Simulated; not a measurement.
# CdPbS2 (P4/mmm): notebook

One crystal, CdPbS2, is run at these levels: PBEsol; tasks: relaxation of cell and atoms.

All numbers are computed with an electronic-structure code; they aren't measurements. Logs are shortened: lines on timing, memory, paths and dates and some standing lists are left out, and cuts for length are marked.

## Step 1: The crystal as given

Symmetry: P4/mmm, No. 123, tetragonal system. The conventional cell has a = 4.092 Å, b = 4.092 Å, c = 5.794 Å, α = 90.00°, β = 90.00°, γ = 90.00°. Pb (site symmetry 4/mmm) is surrounded by 6 S at 2.89 to 2.90 Å. Cd (site symmetry 4/mmm) has 6 S at 2.89 to 2.90 Å as nearest neighbours. Around S (site symmetry 4/mmm) lie 4 Cd at 2.89 Å and 2 Pb at 2.90 Å. Around S (site symmetry 4/mmm) lie 4 Pb at 2.89 Å and 2 Cd at 2.90 Å.

The cell comes from a database or a generator and needn't be the stable form of this composition.

## Step 2: Relaxation of cell and atoms, PBEsol

File input.yaml:

```yaml
crystal:
  lattice:
    - [4.091581, 0.0, 0.0]
    - [0.0, 4.091581, 0.0]
    - [0.0, 0.0, 5.794427]
  atoms:
    - { symbol: Pb, position: [0.5, 0.5, 0.5] }
    - { symbol: Cd, position: [0.0, 0.0, 0.0] }
    - { symbol: S, position: [0.5, 0.5, 0.0] }
    - { symbol: S, position: [0.0, 0.0, 0.5] }
hamiltonian:
  xc: pbesol
  pseudopotentials: { kind: paw }
kpoints:
  mp_grid: { grid: [7, 7, 5] }
scf:
  occupations: { method: fermi_dirac, width: 0.05 }
output:
  forces: true
  stress: true
  eigenvalues: true
relax:
  f_tol: 0.01
  max_steps: 40
  cell: { stress_tol: 0.05 }
```

Potentials or basis: built-in PAW.

The run is started by

```
$ dft run input.yaml --threads 2 --pin off --max-ram 5632MiB --backend cpu --events-out ev --progress --plain --runs-dir out
```

What it wrote:

```text
Warning: RAYON_NUM_THREADS=2 ignored (pool sized by the plan → 2); use --threads N
Engine: dft, x86_64-unknown-linux-gnu
Pseudopotentials: kind: paw
Pseudopotential: Pb, paw, valence charge 14, recommended cutoff 420 eV (normal), Pb.paw
Pseudopotential: Cd, paw, valence charge 20, recommended cutoff 420 eV (normal), Cd.paw
Pseudopotential: S, paw, valence charge 6, recommended cutoff 420 eV (normal), S.paw
Functional definition: PBEsol
  exchange = pbesol_x
  correlation = pbesol_c
Crystal: 4 atoms, lattice volume = 97.005 Å³
Basis set: ecut = 420 eV, 1891 PW (Γ), exchange–correlation on 60×60×80 points (8 copies of the dense FFT grid, shifted against one another)
Bands: 28, of which v1, the nominal top of the filled ones, is band 23 counted from 1 (22 counted from 0)
Symmetry: 16 space group operations
Space group: P4/mmm (ITA 123), of the structure as read, at distance tolerance 4.6e-5 Å
k-points: 30 of 245
Non-local potential: Pb, projectors of the file, l = 0: 2, l = 1: 2, l = 2: 2, l = 3: 2
Non-local potential: Cd, projectors of the file, l = 0: 3, l = 1: 2, l = 2: 2, l = 3: 1
Non-local potential: S, projectors of the file, l = 0: 2, l = 1: 2, l = 2: 2
PAW form: soft (Blöchl's): semilocal exchange-correlation on the pseudo side does not see the compensation charge
PAW frozen core: Pb, regenerated for the run's functional, and the local potential with it (the file was generated under x = pbe(κ = 0.804, μ = 0.2195149727645171), c = pbe(β = 0.06672455060314922))
PAW frozen core: Cd, regenerated for the run's functional, and the local potential with it (the file was generated under x = pbe(κ = 0.804, μ = 0.2195149727645171), c = pbe(β = 0.06672455060314922))
PAW frozen core: S, regenerated for the run's functional, and the local potential with it (the file was generated under x = pbe(κ = 0.804, μ = 0.2195149727645171), c = pbe(β = 0.06672455060314922))
PAW one-centre angular grid: Pb, 590 points (default); XC on 64 Gauss nodes
PAW one-centre angular grid: Cd, 590 points (default); XC on 64 Gauss nodes
PAW one-centre angular grid: S, 110 points (default); XC on 64 Gauss nodes
Initial density: superposition of atomic densities (neutral atoms: chi_scale 0, normalization atom), corrected by the library's trained network
Initial wavefunctions: pseudopotential atomic-orbital guess
Functional: x = pbesol(κ = 0.804, μ = 0.12345679012345678), c = pbesol(β = 0.046)
SCF iter   1: F=—  HF=-21710.645170 eV  |F-HF|=—  |Δ(HF+E_count)|=         —  Δρ=5.59e-3  dr2=5.39e-2  ethr=1.77e-3  ⟨swp⟩=6.2  Hψ=3607  notcnv=0
preconditioner: auto → Resta (q_TF=auto, 2.409 Å⁻¹)  ε∞=4.4  [insulator: Δε(μ)=0.278 eV  Ē_g=12.592 eV  σ=0.050 eV  W_gap=0.76  n_scr=20 (ndim 8)  ℏωp=23.2 eV  f_vac=0.005  D(μ)=0.48/eV (n_scr^D=0)  ε∞_Penn≈4.4]
SCF iter   2: F=—  HF=-21710.631131 eV  |F-HF|=—  |Δ(HF+E_count)|=   1.40e-2  Δρ=1.95e-3  dr2=6.92e-3  ethr=1.17e-4  ⟨swp⟩=2.2  Hψ=1356  notcnv=0  defer=10
SCF iter   3: F=—  HF=-21710.629229 eV  |F-HF|=—  |Δ(HF+E_count)|=   1.90e-3  Δρ=5.22e-4  dr2=3.98e-4  ethr=1.50e-5  ⟨swp⟩=2.1  Hψ=1088  notcnv=0  defer=11
SCF iter   4: F=—  HF=-21710.629178 eV  |F-HF|=—  |Δ(HF+E_count)|=   5.16e-5  Δρ=1.06e-4  dr2=1.43e-5  ethr=8.66e-7  ⟨swp⟩=2.1  Hψ=1160  notcnv=0  defer=11
SCF iter   5: F=—  HF=-21710.629246 eV  |F-HF|=—  |Δ(HF+E_count)|=   6.79e-5  Δρ=4.08e-5  dr2=2.46e-6  ethr=3.11e-8  ⟨swp⟩=2.0  Hψ=1241  notcnv=0  defer=12
SCF iter   6: F=—  HF=-21710.629246 eV  |F-HF|=—  |Δ(HF+E_count)|=   4.42e-7  Δρ=1.05e-5  dr2=1.37e-7  ethr=5.36e-9  ⟨swp⟩=2.0  Hψ=1024  notcnv=0  defer=12
SCF iter   7: F=-21710.629246 eV  HF=-21710.629246 eV  |F-HF|=1.56e-9  |Δ(HF+E_count)|=   1.02e-7  Δρ=2.61e-6  dr2=5.76e-9  ethr=2.17e-10  ⟨swp⟩=7.5  Hψ=3527  notcnv=0
SCF 1 converged in 7 iterations: F = -21710.629246 eV  dr2 = 5.76e-9
relax step   1: F+E_penalty+E_count = -21710.62924620 eV  Δ(F+E_penalty+E_count) = +0.000e0 eV  max|allowed force component| = 1.500e-28 eV/Å  Δτ_max = 0.0000 Å  P = -3.711 GPa  Ω = 97.005 Å³  (7 SCF iters, dr2 threshold 1.00e-7 eV, accepted)
Crystal: 4 atoms, lattice volume = 86.887 Å³
Basis set: ecut = 420 eV, 1715 PW (Γ), exchange–correlation on 60×60×80 points (8 copies of the dense FFT grid, shifted against one another)
Initial density: handed on by an earlier stage of this run
Initial wavefunctions: those handed on with the density
iter 1 solved again at ethr=3.03e-5 eV; its pass at ethr=3.10e-3 eV (dr2=1.40e-2 eV) is discarded
SCF iter   1: F=—  HF=-21710.667575 eV  |F-HF|=—  |Δ(HF+E_count)|=         —  Δρ=2.94e-3  dr2=1.32e-2  ethr=3.03e-5  ⟨swp⟩=2.0  Hψ=4710  notcnv=0
preconditioner: auto → Resta (q_TF=auto, 2.454 Å⁻¹)  ε∞=4.5  [insulator: Δε(μ)=0.121 eV  Ē_g=13.043 eV  σ=0.050 eV  W_gap=0.51  n_scr=20 (ndim 8)  ℏωp=24.6 eV  f_vac=0.000  D(μ)=0.78/eV (n_scr^D=2)  ε∞_Penn≈4.5]
SCF iter   2: F=—  HF=-21710.664909 eV  |F-HF|=—  |Δ(HF+E_count)|=   2.67e-3  Δρ=1.81e-3  dr2=3.55e-3  ethr=2.86e-5  ⟨swp⟩=2.2  Hψ=1048  notcnv=0
preconditioner: auto → Kerker (q_TF=auto, 2.454 Å⁻¹)  [metal: Δε(μ)=0.117 eV  Ē_g=13.031 eV  σ=0.050 eV  W_gap=0.45  n_scr=20 (ndim 8)  ℏωp=24.6 eV  f_vac=0.000  D(μ)=0.70/eV (n_scr^D=2)]
SCF iter   3: F=—  HF=-21710.664446 eV  |F-HF|=—  |Δ(HF+E_count)|=   4.64e-4  Δρ=5.10e-4  dr2=3.55e-4  ethr=7.72e-6  ⟨swp⟩=2.5  Hψ=1191  notcnv=0
SCF iter   4: F=—  HF=-21710.664520 eV  |F-HF|=—  |Δ(HF+E_count)|=   7.48e-5  Δρ=1.83e-4  dr2=4.46e-5  ethr=7.71e-7  ⟨swp⟩=2.2  Hψ=1161  notcnv=0
SCF iter   5: F=—  HF=-21710.664535 eV  |F-HF|=—  |Δ(HF+E_count)|=   1.50e-5  Δρ=5.21e-5  dr2=4.17e-6  ethr=9.69e-8  ⟨swp⟩=3.0  Hψ=1471  notcnv=0
SCF iter   6: F=-21710.664536 eV  HF=-21710.664536 eV  |F-HF|=9.47e-8  |Δ(HF+E_count)|=   8.63e-7  Δρ=1.11e-5  dr2=2.18e-7  ethr=8.70e-10  ⟨swp⟩=4.0  Hψ=3806  notcnv=0
SCF 2 converged in 6 iterations: F = -21710.664536 eV  dr2 = 2.18e-7
relax step   2: F+E_penalty+E_count = -21710.66453619 eV  Δ(F+E_penalty+E_count) = -3.529e-2 eV  max|allowed force component| = 1.920e-29 eV/Å  Δτ_max = 0.0000 Å  P = +3.345 GPa  Ω = 86.887 Å³  energy of the carried Pulay correction = +1.203e-3 eV  (6 SCF iters, dr2 threshold 4.00e-7 eV, accepted)
Crystal: 4 atoms, lattice volume = 91.405 Å³
Basis set: ecut = 420 eV, 1787 PW (Γ), exchange–correlation on 60×60×80 points (8 copies of the dense FFT grid, shifted against one another)
iter 1 solved again at ethr=7.20e-6 eV; its pass at ethr=3.10e-3 eV (dr2=3.31e-3 eV) is discarded
SCF iter   1: F=—  HF=-21710.704689 eV  |F-HF|=—  |Δ(HF+E_count)|=         —  Δρ=1.36e-3  dr2=3.12e-3  ethr=7.20e-6  ⟨swp⟩=2.8  Hψ=5059  notcnv=0
preconditioner: auto → Resta (q_TF=auto, 2.433 Å⁻¹)  ε∞=4.5  [insulator: Δε(μ)=0.232 eV  Ē_g=12.816 eV  σ=0.050 eV  W_gap=0.69  n_scr=20 (ndim 8)  ℏωp=23.9 eV  f_vac=0.002  D(μ)=0.49/eV (n_scr^D=0)  ε∞_Penn≈4.5]
SCF iter   2: F=—  HF=-21710.704125 eV  |F-HF|=—  |Δ(HF+E_count)|=   5.64e-4  Δρ=8.57e-4  dr2=9.31e-4  ethr=6.79e-6  ⟨swp⟩=2.5  Hψ=1179  notcnv=0
SCF iter   3: F=—  HF=-21710.704036 eV  |F-HF|=—  |Δ(HF+E_count)|=   8.91e-5  Δρ=2.30e-4  dr2=7.44e-5  ethr=2.02e-6  ⟨swp⟩=2.5  Hψ=1162  notcnv=0
SCF iter   4: F=—  HF=-21710.704087 eV  |F-HF|=—  |Δ(HF+E_count)|=   5.08e-5  Δρ=6.92e-5  dr2=5.39e-6  ethr=1.62e-7  ⟨swp⟩=2.0  Hψ=1200  notcnv=0
SCF iter   5: F=—  HF=-21710.704090 eV  |F-HF|=—  |Δ(HF+E_count)|=   3.10e-6  Δρ=2.42e-5  dr2=4.63e-7  ethr=1.17e-8  ⟨swp⟩=2.0  Hψ=1204  notcnv=0
SCF iter   6: F=-21710.704090 eV  HF=-21710.704090 eV  |F-HF|=2.64e-9  |Δ(HF+E_count)|=   2.84e-7  Δρ=3.63e-6  dr2=1.39e-8  ethr=8.70e-10  ⟨swp⟩=5.8  Hψ=3517  notcnv=0
SCF 3 converged in 6 iterations: F = -21710.704090 eV  dr2 = 1.39e-8
relax step   3: F+E_penalty+E_count = -21710.70408997 eV  Δ(F+E_penalty+E_count) = -3.955e-2 eV  max|allowed force component| = 3.698e-31 eV/Å  Δτ_max = 0.0000 Å  P = -0.336 GPa  Ω = 91.405 Å³  energy of the carried Pulay correction = +6.499e-4 eV  (6 SCF iters, dr2 threshold 4.00e-7 eV, accepted)
Crystal: 4 atoms, lattice volume = 90.954 Å³
iter 1 solved again at ethr=1.08e-7 eV; its pass at ethr=3.10e-3 eV (dr2=4.99e-5 eV) is discarded
SCF iter   1: F=—  HF=-21710.704585 eV  |F-HF|=—  |Δ(HF+E_count)|=         —  Δρ=1.31e-4  dr2=2.70e-5  ethr=1.08e-7  ⟨swp⟩=3.0  Hψ=4306  notcnv=0
preconditioner: auto → Resta (q_TF=auto, 2.435 Å⁻¹)  ε∞=4.5  [insulator: Δε(μ)=0.190 eV  Ē_g=12.844 eV  σ=0.050 eV  W_gap=0.62  n_scr=20 (ndim 8)  ℏωp=24.0 eV  f_vac=0.000  D(μ)=0.55/eV (n_scr^D=0)  ε∞_Penn≈4.5]
SCF iter   2: F=—  HF=-21710.704649 eV  |F-HF|=—  |Δ(HF+E_count)|=   6.32e-5  Δρ=8.09e-5  dr2=7.73e-6  ethr=5.86e-8  ⟨swp⟩=2.6  Hψ=1181  notcnv=0
SCF iter   3: F=—  HF=-21710.704648 eV  |F-HF|=—  |Δ(HF+E_count)|=   8.75e-7  Δρ=2.12e-5  dr2=6.69e-7  ethr=1.68e-8  ⟨swp⟩=2.5  Hψ=1243  notcnv=0
SCF iter   4: F=-21710.704648 eV  HF=-21710.704648 eV  |F-HF|=1.59e-8  |Δ(HF+E_count)|=   2.89e-8  Δρ=6.29e-6  dr2=4.22e-8  ethr=8.70e-10  ⟨swp⟩=6.3  Hψ=3543  notcnv=0
SCF 4 converged in 4 iterations: F = -21710.704648 eV  dr2 = 4.22e-8
relax step   4: F+E_penalty+E_count = -21710.70464776 eV  Δ(F+E_penalty+E_count) = -5.578e-4 eV  max|allowed force component| = 8.776e-30 eV/Å  Δτ_max = 0.0000 Å  P = -0.010 GPa  Ω = 90.954 Å³  energy of the carried Pulay correction = +7.040e-4 eV  (4 SCF iters, dr2 threshold 4.00e-7 eV, accepted)
Basis set: ecut = 420 eV, 1787 PW (Γ), exchange–correlation on 54×54×80 points (8 copies of the dense FFT grid, shifted against one another)
Initial wavefunctions: pseudopotential atomic-orbital guess (no wavefunctions were taken with the density)
iter 1 solved again at ethr=7.87e-8 eV; its pass at ethr=3.10e-3 eV (dr2=3.62e-5 eV) is discarded
SCF iter   1: F=—  HF=-21710.703871 eV  |F-HF|=—  |Δ(HF+E_count)|=         —  Δρ=9.42e-5  dr2=1.40e-6  ethr=7.87e-8  ⟨swp⟩=3.8  Hψ=6020  notcnv=0
preconditioner: auto → Resta (q_TF=auto, 2.435 Å⁻¹)  ε∞=4.5  [insulator: Δε(μ)=0.193 eV  Ē_g=12.843 eV  σ=0.050 eV  W_gap=0.63  n_scr=20 (ndim 8)  ℏωp=24.0 eV  f_vac=0.000  D(μ)=0.54/eV (n_scr^D=0)  ε∞_Penn≈4.5]
SCF iter   2: F=—  HF=-21710.703921 eV  |F-HF|=—  |Δ(HF+E_count)|=   4.96e-5  Δρ=4.55e-5  dr2=3.66e-7  ethr=3.04e-9  ⟨swp⟩=2.0  Hψ=1346  notcnv=0
SCF iter   3: F=—  HF=-21710.703921 eV  |F-HF|=—  |Δ(HF+E_count)|=   2.06e-7  Δρ=1.03e-5  dr2=1.78e-8  ethr=7.95e-10  ⟨swp⟩=2.6  Hψ=1416  notcnv=0
SCF iter   4: F=—  HF=-21710.703921 eV  |F-HF|=—  |Δ(HF+E_count)|=   1.01e-8  Δρ=1.17e-6  dr2=6.57e-10  ethr=3.86e-11  ⟨swp⟩=2.0  Hψ=1345  notcnv=0
SCF iter   5: F=—  HF=-21710.703921 eV  |F-HF|=—  |Δ(HF+E_count)|=  6.48e-10  Δρ=2.77e-7  dr2=8.76e-11  ethr=1.43e-12  ⟨swp⟩=2.6  Hψ=1431  notcnv=0
SCF iter   6: F=-21710.703921 eV  HF=-21710.703921 eV  |F-HF|=3.64e-12  |Δ(HF+E_count)|=  9.09e-11  Δρ=6.93e-8  dr2=5.76e-12  ethr=1.00e-12  ⟨swp⟩=5.0  Hψ=2997  notcnv=0
SCF 5 converged in 6 iterations: F = -21710.703921 eV  dr2 = 5.76e-12
relax step   5: F+E_penalty+E_count = -21710.70392112 eV  Δ(F+E_penalty+E_count) = +7.266e-4 eV  max|allowed force component| = 4.694e-29 eV/Å  Δτ_max = 0.0000 Å  P = -0.010 GPa  Ω = 90.954 Å³  stress off target by 2.83e-2 GPa  SCF on the basis re-selected at this cell (its energy is not comparable with the rows above)  (6 SCF iters)
basis re-selected at this cell: Δ(F+E_penalty+E_count) = +7.266e-4 eV, ΔP = +0.001 GPa vs the last step (what re-selecting the basis moved, of the pressure what is left beyond the Pulay correction that the steps carried, after the strain that the cell walked since its last selection, with what the two solves' SCF thresholds leave and, on support functions, any second-order correction that the steps lacked; it is no measure of the basis error at this ecutwfc). The dense FFT grid was sized anew with the basis: this SCF ran on 27×27×40 points, the steps before it on 30×30×40, so part of this shift can come from that change (see relax.cell in the input reference). This SCF's stress stands 2.83e-2 GPa from its target on what of the cell is left free (relax.cell.stress_tol is 5.00e-2 GPa) and its largest allowed force component is 4.69e-29 eV/Å (relax.f_tol is 1.00e-2 eV/Å): within both
SCF converged after 6 iterations
Free energy (F): -21710.703921 eV
Harris-Foulkes:  -21710.703921 eV  (|F-HF|=3.64e-12)
Internal energy: -21710.699284 eV  (E = F + TS)
E sigma→0 (E₀):  -21710.701602 eV
Entropy (-TS):   -0.004637 eV (-1.159 meV/atom)
Fermi energy:    9.581679 eV
--- Per-component energies (eV) ---
  E_band       = -496.873346
  E_kinetic    = 1005.724768
  E_local      = -4935.980174  (includes V_loc(G=0)·N_el)
  E_nonlocal   = 447.364826
  E_hartree    = 2199.140053
  E_xc         = -586.809959
  E_vxc        = -528.462402  (∫ρ·V_xc dr)
  E_paw        = -15437.232450  (= ΣΔE_a)
  E_vpaw       = -883.800529  (= ΣTr[D̂ρ^β])
  E_aug_tail   = 0.000063  (compensation charges beyond the density's cutoff)
  E_ewald      = -4403.434386
  E_core_change = 0.527975  (= ΣΔE_core)
  E_smearing   = -0.004637  (= −TS)
  E_closure    = -0.000000  (closes the sum)
  Σ components = -21710.703921   (vs F -21710.703921, Δ=0.00e0)
--- Forces (eV/Å), atoms counted from 1 ---
  atom   1  Pb     0.00000000     0.00000000     0.00000000
  atom   2  Cd     0.00000000     0.00000000     0.00000000
  atom   3  S      0.00000000     0.00000000     0.00000000
  atom   4  S     -0.00000000     0.00000000     0.00000000
  max |Σ_I F_I| component: 6.47e-29 eV/Å
--- Stress (GPa, compression-positive) ---
       -0.000622      -0.000000       0.000000
       -0.000000      -0.000622       0.000000
        0.000000       0.000000      -0.028291
  P = ⅓ Tr σ = -0.0098 GPa (-0.098 kbar)
--- Band table (eV; the first three rows and the last of 30) ---
  k-point 0: bands = ["-92.8342", "-53.9377", "-53.9337", "-53.9337", "-7.1164", "-6.9911", "-6.9389", "-6.9062", "-6.9062", "-4.3559", "-2.6680", "1.0344", "1.1355", "1.1873", "1.1873", "1.4383", "3.5293", "4.1510", "6.0799", "6.0799", "7.5603", "7.6233", "7.6233", "8.6514", "13.7428", "16.0469", "16.0469", "16.0923"]
  k-point 1: bands = ["-92.8342", "-53.9377", "-53.9337", "-53.9337", "-7.1020", "-6.9911", "-6.9389", "-6.9067", "-6.9067", "-4.2362", "-2.8415", "1.0345", "1.1355", "1.1803", "1.1803", "1.2356", "3.0399", "5.0620", "6.1968", "6.1968", "7.2716", "7.5098", "7.5098", "9.6511", "13.8719", "14.6253", "15.6145", "15.6145"]
  k-point 2: bands = ["-92.8342", "-53.9377", "-53.9337", "-53.9337", "-7.0786", "-6.9910", "-6.9389", "-6.9073", "-6.9073", "-3.9243", "-3.2486", "1.0074", "1.0346", "1.1353", "1.1690", "1.1690", "2.6958", "5.6491", "6.4536", "6.4536", "7.2563", "7.2563", "8.0514", "10.7396", "12.7915", "14.2053", "14.8663", "15.2995"]
  k-point 29: bands = ["-92.8342", "-53.9376", "-53.9341", "-53.9341", "-7.1686", "-6.9611", "-6.9303", "-6.9299", "-6.8710", "-2.9565", "-2.4200", "0.9933", "1.0183", "1.0859", "1.2822", "1.4774", "1.6401", "4.6599", "4.9092", "5.2913", "5.7307", "6.5394", "8.5212", "11.0902", "12.5982", "14.2827", "14.6721", "15.2754"]
--- Relaxed structure (4 steps of the walk, 4 accepted, 1 SCFs on fresh bases) ---
  F+E_penalty+E_count = -21710.70392112 eV   max|allowed force component| = 4.694e-29 eV/Å   (the final SCF, on the basis selected at the relaxed cell)
  cell:  # Å, volume = 90.9541 Å³
    - [4.008401243140542, -6.4312980839939326e-34, 0.0]
    - [-6.4312980839939326e-34, 4.0084012431405425, 0.0]
    - [0.0, 0.0, 5.660824187677107]
  atoms:
    - { symbol: Pb, position: [0.5, 0.49999999999999994, 0.4999999999999999] }
    - { symbol: Cd, position: [4.37264324463214e-36, -7.337536693029228e-36, 0.0] }
    - { symbol: S, position: [0.5, 0.49999999999999994, 0.0] }
    - { symbol: S, position: [4.558236381033741e-35, 1.0290938306355007e-35, 0.4999999999999999] }
```

Run time: 6.7 s. Hardware: 2 threads of Intel Xeon 6975P-C (Granite Rapids), shared host; peak memory 0.48 GiB.

What came out:

| Quantity | Value |
| --- | --- |
| Free energy | -21710.7039 eV |
| Relaxed volume | 22.74 Å³/atom |
| Relaxed cell | a = 4.008 Å, b = 4.008 Å, c = 5.661 Å, α = 90.00°, β = 90.00°, γ = 90.00° |
| Space group after relaxing (to 0.05 Å) | P4/mmm (No. 123) |
| Energy gained by relaxing | 18.7 meV/atom |
| Ionic steps | 5 |
| Pressure after relaxing | 0.0 GPa |
| Band gap on the k mesh | none (metal or under the smearing width) |

The path:
| step | energy change (eV) | largest force (eV/Å) | volume (Å³) |
| --- | --- | --- | --- |
| 1 | 0.0000 | 0.0000 | 97.00 |
| 2 | -0.0353 | 0.0000 | 86.89 |
| 3 | -0.0748 | 0.0000 | 91.41 |
| 4 | -0.0754 | 0.0000 | 90.95 |
| 5 | -0.0747 | 0.0000 | 90.95 |

Final structure:
```
Pb Cd S
1.0
     4.00840    0.00000    0.00000
     0.00000    4.00840    0.00000
     0.00000    0.00000    5.66082
Pb Cd S
1 1 2
Direct
  0.50000 0.50000 0.50000
  0.00000 0.00000 0.00000
  0.50000 0.50000 0.00000
  0.00000 0.00000 0.50000
```

Caveat: the plane-wave basis is chosen anew once the cell has moved, so the energies of steps on either side of that aren't comparable; the PAW data sets come from PBE, with cores solved anew for the run's functional, which leaves a small shift of forces and pressure. Spin-orbit coupling is left out, which matters for the levels of Pb.

## Step 3: Relaxation of cell and atoms, PBEsol, target pressure 2 GPa, at which the enthalpy is minimised

input.yaml, as its differences from that of step 2:

```diff
@@ -21,2 +21,6 @@
   eigenvalues: true
+  write_density: true
+  write_potential: true
+  elf: true
+  volumetric_format: npy
 relax:
@@ -24,2 +28,2 @@
   max_steps: 40
-  cell: { stress_tol: 0.05 }
+  cell: { stress_tol: 0.05, p_target: 2.0 }
```

Potentials or basis: built-in PAW.

The run is started by

```
$ dft run input.yaml --threads 2 --pin off --max-ram 5632MiB --backend cpu --events-out ev --progress --plain --runs-dir out
```

Run time: 7.4 s. Hardware: 2 threads of Intel Xeon 6975P-C (Granite Rapids), shared host; peak memory 0.48 GiB.

Results (log left out):

```yaml
Free_energy: -21710.6888 eV
Relaxed_volume: 22.11 Å³/atom
Relaxed_cell: a = 3.971 Å, b = 3.971 Å, c = 5.609 Å, α = 90.00°, β = 90.00°, γ = 90.00°
Space_group_after_relaxing_to_0.05_Å: P4/mmm (No. 123)
Energy_change_on_relaxing_the_enthalpy_is_what_falls: -14.9 meV/atom
Ionic_steps: 5
Pressure_after_relaxing: 2.0 GPa
Band_gap_on_the_k_mesh: none (metal or under the smearing width)
```

The path:
| step | energy change (eV) | largest force (eV/Å) | volume (Å³) |
| --- | --- | --- | --- |
| 1 | 0.0000 | 0.0000 | 97.00 |
| 2 | 0.0564 | 0.0000 | 83.84 |
| 3 | -0.0679 | 0.0000 | 89.13 |
| 4 | -0.0606 | 0.0000 | 88.43 |
| 5 | -0.0596 | 0.0000 | 88.43 |

Final structure:
```xyz
4
Lattice="3.9708 0.0000 0.0000 0.0000 3.9708 0.0000 0.0000 0.0000 5.6085" Properties=species:S:1:pos:R:3 pbc="T T T"
Pb    1.9854    1.9854    2.8043
Cd    0.0000    0.0000    0.0000
S     1.9854    1.9854    0.0000
S     0.0000    0.0000    2.8043
```

Levels at points of the mesh, in eV from the Fermi level:
| k point | band 20 | band 21 | band 22 | band 23 | band 24 | band 25 | band 26 | band 27 |
| --- | --- | --- | --- | --- | --- | --- | --- | --- |
| (0.00, 0.00, 0.00) | -3.67 | -2.13 | -2.07 | -2.07 | -0.91 | 4.07 | 6.60 | 6.60 |

Caveat: the plane-wave basis is chosen anew once the cell has moved, so the energies of steps on either side of that aren't comparable; the PAW data sets come from PBE, with cores solved anew for the run's functional, which leaves a small shift of forces and pressure. The run has no spin-orbit coupling, so splittings on Pb are missing.

(Part 1 of 2 ends here.)
